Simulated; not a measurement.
# La2MgVO6 (R-3): melt, quench and glass, part 2 of 4

What does a liquid and a glass of the formula of La2MgVO6 (R-3) look like? Random packing, a short run at 3300 K, a quench and a relaxation.

DFT PBEsol, scalar-relativistic, plane waves, PAW. Earlier steps stand in the parts before.

## 7. What the atoms did

The trajectory, every 18 steps (energies from step 0); msd is the mean square displacement from the start, the centre of mass held:

```tsv
time (fs)	T (K)	potential energy change (meV/atom)	pressure (GPa)	msd O (Å²)	msd V (Å²)	msd Mg (Å²)	msd La (Å²)
0.0	2970	0.0	12.2	0.000	0.000	0.000	0.000
36.0	2536	305.6	9.7	0.138	0.131	0.195	0.011
72.0	4967	178.6	16.7	0.115	0.058	0.022	0.010
108.0	4364	188.6	15.2	0.282	0.021	0.156	0.032
144.0	2562	215.0	16.9	0.263	0.098	0.269	0.090
180.0	3267	278.5	23.4	0.262	0.370	0.318	0.151
216.0	4935	166.3	16.2	0.334	0.525	0.251	0.217
252.0	2200	117.8	8.6	0.511	0.852	0.245	0.201
288.0	5217	235.3	2.9	0.816	1.148	0.116	0.283
324.0	4253	131.9	14.6	0.765	0.902	0.405	0.261
360.0	3204	180.4	17.0	0.678	0.632	0.166	0.412
396.0	3529	130.4	9.6	0.610	0.304	0.441	0.568
432.0	2437	305.6	16.3	0.958	0.379	0.784	0.538
468.0	4413	144.6	9.5	0.587	0.387	0.687	0.475
480.0	3968	329.0	10.0	0.543	0.372	0.779	0.467
```

time (fs), T (K) and a bar:
```
      0.0       2970 #############
     20.0       1592 
     42.0       2422 ########
     62.0       3930 ######################
     84.0       3953 ######################
    104.0       4793 ##############################
    126.0       2271 ######
    146.0       2711 ##########
    166.0       3265 ################
    188.0       2509 #########
    208.0       2783 ###########
    230.0       2409 ########
    250.0       2098 #####
    272.0       3846 #####################
    292.0       4083 #######################
    314.0       3963 ######################
    334.0       3994 #######################
    354.0       2990 #############
    376.0       4022 #######################
    396.0       3529 ##################
    418.0       2262 ######
    438.0       3154 ###############
    460.0       3512 ##################
    480.0       3968 ######################
```

## 8. Frames from the trajectory

Extended XYZ, with forces in eV/Å:

```xyz
10
Lattice="5.121 0.000 0.000 0.000 5.121 0.000 0.000 0.000 5.121" Properties=species:S:1:pos:R:3:forces:R:3 pbc="T T T" time_fs=60.0 T=3611 dE=2.6558
La    3.482    1.810    4.377    0.389    1.082    1.470
La    1.829    4.412    1.993   -1.756   -0.117   -1.189
Mg    0.884   -0.064    4.478   -1.737   -1.220    2.644
O     4.361    5.148    0.750    0.081    0.346    0.782
O     1.723    1.106    3.383   -0.501   -0.640   -0.757
O     4.660    4.323    3.464   -1.535   -1.276   -0.636
O     5.309    2.863    0.888   -0.036   -1.495    1.454
O     2.902    2.497    1.691    1.827    0.151    1.491
O     1.840    3.388    4.743    1.847    1.723   -1.301
V     4.269    3.669    1.909    1.421    1.446   -3.958
10
Lattice="5.121 0.000 0.000 0.000 5.121 0.000 0.000 0.000 5.121" Properties=species:S:1:pos:R:3:forces:R:3 pbc="T T T" time_fs=120.0 T=2177 dE=2.3326
La    3.234    1.840    4.349    0.427    0.985    1.781
La    1.837    4.702    2.213   -3.879    3.806   -0.995
Mg    0.492   -0.716    4.740    0.714    0.973    1.794
O     3.952    5.299    0.978    2.959    1.558    0.490
O     1.187    1.032    3.944    1.010   -1.135   -0.291
O     4.788    4.234    3.166   -0.690   -1.442    1.435
O     5.214    2.742    0.612   -0.760    0.579    1.070
O     2.779    2.749    2.128    0.139   -4.399    3.329
O     2.503    3.848    5.403   -1.084   -1.401   -4.245
V     4.168    3.633    1.719    1.164    0.476   -4.368
10
Lattice="5.121 0.000 0.000 0.000 5.121 0.000 0.000 0.000 5.121" Properties=species:S:1:pos:R:3:forces:R:3 pbc="T T T" time_fs=180.0 T=3267 dE=2.7849
La    3.305    1.912    4.535   -0.232   -1.311    1.149
La    1.930    4.997    2.496    0.018    0.920   -0.724
Mg    0.261   -0.643    4.818    4.366   -1.107   -5.890
O     4.425    4.934    0.977   -2.715    0.716    4.853
O     1.010    1.222    3.828   -0.510   -1.696   -0.488
O     4.409    3.230    3.305    2.861    2.679    2.901
O     5.416    2.367    0.957    6.985   -4.205   -4.590
O     2.897    2.337    1.607   -0.448    0.516    0.934
O     2.474    4.105    4.472   -2.999   -0.574   -0.097
V     4.429    3.237    1.641   -7.326    4.061    1.952
10
Lattice="5.121 0.000 0.000 0.000 5.121 0.000 0.000 0.000 5.121" Properties=species:S:1:pos:R:3:forces:R:3 pbc="T T T" time_fs=240.0 T=1910 dE=0.9681
La    3.291    2.112    4.577   -0.888    0.844    2.738
La    2.092    5.281    2.452    0.706   -0.027   -1.091
Mg    0.427   -0.238    4.829   -1.015   -0.095   -3.324
O     4.994    4.861    1.344   -1.436    2.811    2.337
O     0.704    1.239    3.640   -0.618    0.421   -0.665
O     4.242    3.732    3.812    2.346    1.631   -1.368
O     5.601    2.233    1.025    0.893   -0.389   -0.725
O     3.187    3.023    1.807   -1.036   -1.045   -0.154
O     2.109    4.358    4.959    1.697   -0.980    0.069
V     4.869    3.355    1.975   -0.649   -3.171    2.182
10
Lattice="5.121 0.000 0.000 0.000 5.121 0.000 0.000 0.000 5.121" Properties=species:S:1:pos:R:3:forces:R:3 pbc="T T T" time_fs=300.0 T=3302 dE=3.0153
La    3.252    2.147    4.647    2.114    1.308   -2.741
La    1.793    5.442    2.645   -0.527   -1.203   -1.753
Mg    0.437   -0.260    5.088    1.331    0.382   -6.820
O     4.808    4.695    1.419   -3.076    2.416    2.678
O    -0.027    1.075    3.173    0.003    1.553    2.390
O     4.921    3.635    3.657   -1.673   -2.060   -0.942
O     5.887    2.263    0.961   -1.186   -0.377   -0.700
O     3.055    2.412    1.604   -1.287    0.324    2.829
O     2.272    4.529    4.832    0.273    0.229   -0.480
V     4.623    3.093    1.720    4.029   -2.573    5.540
10
Lattice="5.121 0.000 0.000 0.000 5.121 0.000 0.000 0.000 5.121" Properties=species:S:1:pos:R:3:forces:R:3 pbc="T T T" time_fs=360.0 T=3204 dE=1.8042
La    3.561    1.781    4.313   -0.291    0.360    4.619
La    1.754    5.536    2.216   -0.847   -0.381   -0.832
Mg    0.577   -0.414    4.786    0.376   -1.753    1.027
O     4.182    4.625    1.033    0.759    1.005    0.538
O     0.395    1.271    3.851    1.180   -0.946   -1.492
O     4.749    3.720    3.422    1.881    2.959    7.583
O     6.191    3.038    0.903   -2.266    0.409    1.930
O     3.226    2.070    1.919    0.543    0.836    0.535
O     2.540    4.797    4.417   -1.433    0.486   -1.905
V     4.582    3.241    2.012    0.098   -2.976  -12.002
10
Lattice="5.121 0.000 0.000 0.000 5.121 0.000 0.000 0.000 5.121" Properties=species:S:1:pos:R:3:forces:R:3 pbc="T T T" time_fs=420.0 T=2446 dE=2.6299
La    3.507    1.434    4.480    0.598   -1.888    0.352
La    1.640    5.434    1.867   -1.290    0.529    1.398
Mg    0.569   -1.091    4.606   -0.239    1.214   -2.727
O     3.915    4.623    0.641   -1.275   -0.596   -0.345
O     0.446    1.229    3.748   -0.717    1.697    0.225
O     4.802    4.115    3.100   -2.146    0.070    0.642
O     5.975    3.590    1.061    0.327   -4.594    3.798
O     3.585    1.646    1.795    0.187    1.809    1.078
O     2.117    4.414    3.687    2.634   -0.191   -0.043
V     4.227    3.253    1.912    1.919    1.951   -4.380
10
Lattice="5.121 0.000 0.000 0.000 5.121 0.000 0.000 0.000 5.121" Properties=species:S:1:pos:R:3:forces:R:3 pbc="T T T" time_fs=480.0 T=3968 dE=3.2897
La    3.416    1.462    4.532    1.001    1.769   -0.688
La    1.307    5.247    1.891   -2.199    2.125    0.642
Mg    0.744   -1.070    4.584    0.185    1.349   -3.916
O     3.376    4.807    0.702    0.783   -2.354   -0.494
O     1.066    1.461    3.512   -0.935   -2.682    0.252
O     4.485    4.326    3.115    2.409    0.485    0.770
O     5.730    2.665    0.421   -2.727   -2.424    4.165
O     2.858    1.755    1.786    2.780    3.281   -0.466
O     2.216    3.417    3.435    2.169    2.134   -1.387
V     3.571    3.578    1.946   -3.465   -3.683    1.123
```

## 9. The quench, with velocities drawn anew

File input.yaml:

```yaml
crystal:
  lattice:
    - [5.1211782482, 0.0, 0.0]
    - [0.0, 5.1211782482, 0.0]
    - [0.0, 0.0, 5.1211782482]
  atoms:
    - { symbol: La, position: [0.6670114026, 0.2855272303, 0.8850244247] }
    - { symbol: La, position: [0.2552424774, 0.024515403, 0.3692837444] }
    - { symbol: Mg, position: [0.1452250374, 0.7911223299, 0.8950403837] }
    - { symbol: O, position: [0.6591285504, 0.9385681465, 0.1370854299] }
    - { symbol: O, position: [0.2081162816, 0.2852196989, 0.6857867354] }
    - { symbol: O, position: [0.8757875768, 0.8447745908, 0.6082526123] }
    - { symbol: O, position: [0.1188737811, 0.5203936072, 0.0822359994] }
    - { symbol: O, position: [0.5579918153, 0.3426301934, 0.3487203775] }
    - { symbol: O, position: [0.4326887104, 0.6671925298, 0.6707492308] }
    - { symbol: V, position: [0.6972803134, 0.6986569846, 0.3799397345], spin: 0.8 }
basis:
  ecutwfc: 420
kpoints:
  mp_grid: { grid: [1, 1, 1] }
hamiltonian:
  xc: pbesol
scf:
  occupations: { method: gaussian, width: 0.1 }
  lower_state_search: "off"
  convergence: { dr2_threshold: 1.0e-06 }
output:
  forces: true
  stress: true
  eigenvalues: true
  populations: true
magnetization:
  spin_polarized: true
md:
  timestep: 2.0
  n_steps: 240
  ensemble: nvt_langevin
  friction: 0.04
  temperature: 3300
  initial_velocities: maxwell_boltzmann
  seed: 117054
  temperature_schedule: [{ n_steps: 240, end_temperature: 300 }]
```

Run with:

```
dft run input.yaml --threads 8 --pin off --max-ram 14336MiB --backend cpu --events-out ev --progress --plain --runs-dir out
```

The log of the run, shortened:

```text
Warning: md: disabling space-group detection — thermal motion breaks the input geometry's symmetry, so no spatial operation reduces the k-mesh or symmetrises the density; time reversal is kept, so that k and −k are solved as one point where they differ and the mesh holds both, and exact [...]
Warning: scf.convergence.dr2_threshold = 1e-6 eV is looser than this run's default, which is 1e-7 eV or tighter. The error in the forces grows as the threshold's square root, so leave the key out unless less accurate forces are enough
Warning: output.stress: scf.convergence.dr2_threshold = 1e-6 eV is looser than the 1e-9 eV advised for a printed stress (1e-10 eV for each atom of the cell: 10). What an SCF threshold leaves in a stress goes as its square root, and in the free energy as the threshold itself, and one [...]
Warning: RAYON_NUM_THREADS=8 ignored (pool sized by the plan → 8); use --threads N
[...]
md step     0: t =     0.00 fs  T =  2970.0 K (target 3300.0 K)  F+E_penalty+E_count = -20490.70389431 eV  E_kin = 3.839022 eV  P_inst = 8.9754 GPa  (16 SCF iters)
[...]
md step     9: t =    18.00 fs  T =  3435.5 K (target 3193.8 K)  F+E_penalty+E_count = -20492.49151910 eV  E_kin = 4.440718 eV  P_inst = 7.4224 GPa  (8 SCF iters)
[...]
md step    18: t =    36.00 fs  T =  2747.5 K (target 3081.2 K)  F+E_penalty+E_count = -20490.33544644 eV  E_kin = 3.551374 eV  P_inst = 17.4141 GPa  (9 SCF iters)
[...]
md step    27: t =    54.00 fs  T =  3792.7 K (target 2968.8 K)  F+E_penalty+E_count = -20491.06602203 eV  E_kin = 4.902427 eV  P_inst = 20.1741 GPa  (8 SCF iters)
[...]
md step    34: t =    68.00 fs  T =  3157.0 K (target 2881.2 K)  F+E_penalty+E_count = -20491.26705230 eV  E_kin = 4.080711 eV  P_inst = 19.5718 GPa  (8 SCF iters)
md step    35: t =    70.00 fs  T =  3227.9 K (target 2868.8 K)  F+E_penalty+E_count = -20491.45767052 eV  E_kin = 4.172401 eV  P_inst = 19.3392 GPa  (8 SCF iters)
```

## 10. The output, continued: quench, thermostat set-point from 3300 to 300 K

The log, continued, shortened:

```text
md step    36: t =    72.00 fs  T =  3245.9 K (target 2856.2 K)  F+E_penalty+E_count = -20491.55130889 eV  E_kin = 4.195595 eV  P_inst = 19.3589 GPa  (9 SCF iters)
[...]
md step    64: t =   128.00 fs  T =  2898.5 K (target 2506.2 K)  F+E_penalty+E_count = -20493.46897797 eV  E_kin = 3.746612 eV  P_inst = 6.4342 GPa  (8 SCF iters)
[...]
md step   120: t =   240.00 fs  T =  2904.2 K (target 1806.2 K)  F+E_penalty+E_count = -20495.03280933 eV  E_kin = 3.753945 eV  P_inst = 12.2461 GPa  (8 SCF iters)
[...]
md step   148: t =   296.00 fs  T =  1084.5 K (target 1456.2 K)  F+E_penalty+E_count = -20494.48338721 eV  E_kin = 1.401853 eV  P_inst = 8.2946 GPa  (8 SCF iters)
md step   149: t =   298.00 fs  T =  1135.3 K (target 1443.8 K)  F+E_penalty+E_count = -20494.48561805 eV  E_kin = 1.467515 eV  P_inst = 8.3266 GPa  (8 SCF iters)
```

## 11. The log goes on: quench, thermostat set-point from 3300 to 300 K

The log, continued, shortened:

```text
md step   150: t =   300.00 fs  T =  1297.1 K (target 1431.2 K)  F+E_penalty+E_count = -20494.61907187 eV  E_kin = 1.676574 eV  P_inst = 7.8880 GPa  (7 SCF iters)
[...]
md step   172: t =   344.00 fs  T =  1084.6 K (target 1156.2 K)  F+E_penalty+E_count = -20495.42519670 eV  E_kin = 1.401898 eV  P_inst = 8.4367 GPa  (8 SCF iters)
[...]
--- Löwdin populations: 10 sites ---
  site symbol       q [e]    m [muB]
     0     La     10.2347     0.0541
     1     La     10.5032     0.1154
     2     Mg      8.3151     0.0008
     3      O      6.6429    -0.0313
     4      O      6.5479    -0.0045
     5      O      6.6201    -0.0158
     6      O      6.6700    -0.0074
     7      O      6.6633     0.0094
     8      O      6.7866    -0.0077
     9      V     11.6984     0.8594
  spilling = 0.003925 (of n_electrons = 81.000000)
```

It took 2.4 min on 8 threads of Arm Neoverse V1, shared host; peak memory 0.44 GiB.

## 12. The trajectory

One step in 13; energies are changes from step 0; msd is the mean square displacement from the start, the centre of mass held:

```tsv
time (fs)	T (K)	potential energy change (meV/atom)	pressure (GPa)	msd O (Å²)	msd Mg (Å²)	msd V (Å²)	msd La (Å²)
0.0	2970	0.0	9.0	0.000	0.000	0.000	0.000
26.0	3433	-132.5	13.2	0.159	0.148	0.041	0.030
52.0	3853	-74.4	18.4	0.388	0.034	0.099	0.050
78.0	2581	-103.4	17.9	0.762	0.215	0.092	0.052
104.0	1862	-247.8	10.9	1.040	0.478	0.137	0.088
130.0	2211	-273.2	5.9	1.000	0.895	0.198	0.086
156.0	2617	-309.5	9.1	0.824	1.173	0.154	0.112
182.0	1931	-316.9	11.9	0.756	1.694	0.331	0.116
208.0	2503	-396.7	14.8	1.124	1.854	0.402	0.182
234.0	2904	-460.5	12.3	1.605	1.102	0.472	0.212
260.0	2253	-366.0	12.1	1.801	0.753	0.505	0.190
286.0	1566	-443.3	7.4	1.783	0.466	0.271	0.181
312.0	1664	-435.6	6.4	1.906	0.475	0.191	0.216
338.0	1640	-468.8	10.7	2.004	0.381	0.228	0.195
364.0	971	-502.4	5.7	2.029	0.378	0.240	0.166
390.0	673	-529.4	6.1	2.277	0.368	0.188	0.202
416.0	695	-537.5	9.0	2.242	0.525	0.247	0.230
442.0	441	-563.5	9.3	2.111	0.417	0.181	0.221
468.0	362	-586.9	7.4	1.882	0.584	0.187	0.218
480.0	318	-590.3	7.9	1.809	0.637	0.181	0.221
```

time (fs), T (K) and a bar:
```
      0.0       2970 ######################
     20.0       3178 ########################
     42.0       3612 ###########################
     62.0       3937 ##############################
     84.0       2935 ######################
    104.0       1862 #############
    126.0       2775 ####################
    146.0       2292 ################
    166.0       1660 ###########
    188.0       2168 ###############
    208.0       2503 ##################
    230.0       3354 #########################
    250.0       2007 ##############
    272.0       3016 ######################
    292.0       1308 ########
    314.0       1605 ###########
    334.0       1715 ############
    354.0       1351 #########
    376.0       1300 ########
    396.0        675 ###
    418.0        750 ####
    438.0        590 ##
    460.0        358 
    480.0        318
```

## 13. Snapshots as a file

Extended XYZ, with forces in eV/Å:

```xyz
10
Lattice="5.121 0.000 0.000 0.000 5.121 0.000 0.000 0.000 5.121" Properties=species:S:1:pos:R:3:forces:R:3 pbc="T T T" time_fs=60.0 T=3603 dE=-0.1488
La    3.205    1.500    4.427    1.385   -0.036    1.649
La    0.944    0.199    1.955   -3.291   -0.412   -3.918
Mg    0.701    4.032    4.564    1.060   -0.216   -2.223
O     3.090    4.867    1.071    0.034   -0.309   -2.697
O     1.357    1.366    3.300    0.114    3.583    4.720
O     4.333    4.642    3.555    3.902    0.863   -0.671
O     0.187    2.884    0.645   -0.471   -1.195    0.975
O     4.062    1.897    2.314   -2.415    2.892    0.557
O     2.370    4.030    3.491   -4.456   -1.499    0.652
V     3.487    3.712    2.221    4.138   -3.672    0.955
10
Lattice="5.121 0.000 0.000 0.000 5.121 0.000 0.000 0.000 5.121" Properties=species:S:1:pos:R:3:forces:R:3 pbc="T T T" time_fs=120.0 T=2213 dE=-3.0379
La    3.037    1.592    4.608    1.076   -1.244   -0.378
La    0.880    0.290    1.661    0.439    2.621    1.320
Mg    0.691    3.524    4.063   -0.078   -1.503   -0.683
O     3.029    4.322    0.749    0.573    0.457   -1.082
O     1.730    1.808    3.030   -0.691   -1.558    0.040
O     4.667    5.031    3.588   -0.061   -1.378   -0.767
O     0.482    2.602    0.537   -0.023   -0.252   -0.752
O     4.391    2.259    2.743   -1.120    2.302   -0.397
O     2.268    4.097    3.129    0.629    1.423    0.514
V     3.719    3.768    2.218   -0.742   -0.869    2.186
10
Lattice="5.121 0.000 0.000 0.000 5.121 0.000 0.000 0.000 5.121" Properties=species:S:1:pos:R:3:forces:R:3 pbc="T T T" time_fs=180.0 T=1799 dE=-3.0833
La    3.243    1.430    4.664   -0.074   -1.836   -1.618
La    0.828    0.380    1.541   -2.477   -0.903   -1.752
Mg    0.565    3.100    3.721    0.186    1.385   -0.749
O     3.238    4.441    0.866   -0.669    0.563   -0.892
O     1.307    1.747    2.769    2.891    1.351    1.880
O     4.499    4.601    3.379   -0.622    0.319    0.177
O     0.410    2.351    0.217   -0.637   -0.533    0.230
O     4.017    2.118    2.171   -1.220    1.149    1.834
O     1.864    4.459    3.237    2.959   -1.519    0.518
V     3.311    3.732    2.423   -0.336    0.024    0.372
10
Lattice="5.121 0.000 0.000 0.000 5.121 0.000 0.000 0.000 5.121" Properties=species:S:1:pos:R:3:forces:R:3 pbc="T T T" time_fs=240.0 T=2904 dE=-4.3289
La    3.249    1.185    4.541    0.592    2.595   -0.262
La    0.729    0.423    1.506    1.225    2.176    0.858
Mg    0.548    3.231    4.056    0.973    1.697   -3.903
O     3.188    4.148    0.929    0.044    1.501   -1.955
O     1.983    2.177    2.557   -1.755   -0.270   -0.145
O     4.602    4.966    3.013   -0.850   -1.374    1.791
O     0.251    2.229    0.310    0.020   -2.193    1.892
O     4.182    2.450    3.025    1.045    1.553    0.599
O     2.162    4.585    3.954   -2.924   -1.720   -1.550
V     3.105    3.812    2.515    1.631   -3.966    2.674
10
Lattice="5.121 0.000 0.000 0.000 5.121 0.000 0.000 0.000 5.121" Properties=species:S:1:pos:R:3:forces:R:3 pbc="T T T" time_fs=300.0 T=1297 dE=-3.9152
La    3.002    1.245    4.573    1.839    0.451   -0.453
La    0.856    0.636    1.762   -1.711    0.417    1.226
Mg    0.359    3.731    4.223    1.409   -3.517    2.470
O     3.058    4.532    0.909    1.296   -0.947    1.113
O     2.472    1.781    2.422   -0.525    1.536   -0.640
O     4.326    4.788    3.461    0.175    4.278   -0.995
O     0.531    2.543    0.654   -0.404   -0.488   -1.325
O     4.555    2.418    3.188    0.292   -0.520   -0.070
O     1.985    4.208    3.594    1.423    0.543   -1.485
V     3.464    3.663    2.435   -3.794   -1.754    0.160
10
Lattice="5.121 0.000 0.000 0.000 5.121 0.000 0.000 0.000 5.121" Properties=species:S:1:pos:R:3:forces:R:3 pbc="T T T" time_fs=360.0 T=1081 dE=-5.1679
La    2.993    1.406    4.583    1.100   -1.234   -0.674
La    0.652    0.653    1.890   -0.325   -0.084   -0.351
Mg    0.374    3.707    4.469   -0.136    0.056   -1.523
O     3.325    4.714    1.008    0.350   -1.776    0.566
O     2.300    2.000    2.192    1.295    2.029    0.727
O     4.395    5.126    3.463    0.145   -2.244    1.574
O     0.447    2.095    0.316   -0.313    0.874   -0.183
O     4.599    2.500    3.116   -1.264    2.124   -0.028
O     1.987    4.362    3.448   -0.792   -0.408    1.590
V     3.368    3.696    2.498   -0.062    0.664   -1.698
10
Lattice="5.121 0.000 0.000 0.000 5.121 0.000 0.000 0.000 5.121" Properties=species:S:1:pos:R:3:forces:R:3 pbc="T T T" time_fs=420.0 T=951 dE=-5.5385
La    3.248    1.301    4.600   -1.697    0.329    0.155
La    0.565    0.567    1.923    1.785    2.027   -0.007
Mg    0.411    3.565    4.423   -0.142    0.301   -0.182
O     3.751    4.568    0.935   -0.355   -1.151    1.945
O     2.414    2.198    2.065   -1.014   -0.172    0.556
O     4.361    4.931    3.494    2.041   -0.140    0.091
O     0.255    1.955    0.243    0.270   -0.530    1.387
O     4.513    2.548    3.154    0.291    0.056   -0.740
O     2.037    4.371    3.805   -0.782   -0.548   -0.733
V     3.318    3.756    2.551   -0.397   -0.171   -2.472
10
Lattice="5.121 0.000 0.000 0.000 5.121 0.000 0.000 0.000 5.121" Properties=species:S:1:pos:R:3:forces:R:3 pbc="T T T" time_fs=480.0 T=318 dE=-5.9032
La    3.327    1.275    4.644   -1.236   -0.760   -1.562
La    0.721    0.639    1.863    0.429   -0.416    1.054
Mg    0.338    3.534    4.318    0.949    0.210   -0.184
O     3.785    4.321    0.851   -0.347    0.071    0.815
O     2.210    2.176    2.321    0.492    0.040   -0.225
O     4.517    4.922    3.450   -1.070    0.811   -0.650
O     0.358    1.996    0.265   -0.313    0.554   -0.605
O     4.460    2.548    2.961    0.947   -1.296    1.073
O     1.941    4.396    3.577    0.928   -0.204    0.189
V     3.313    3.721    2.444   -0.778    0.989    0.095
```

[end of part 2 of 4]
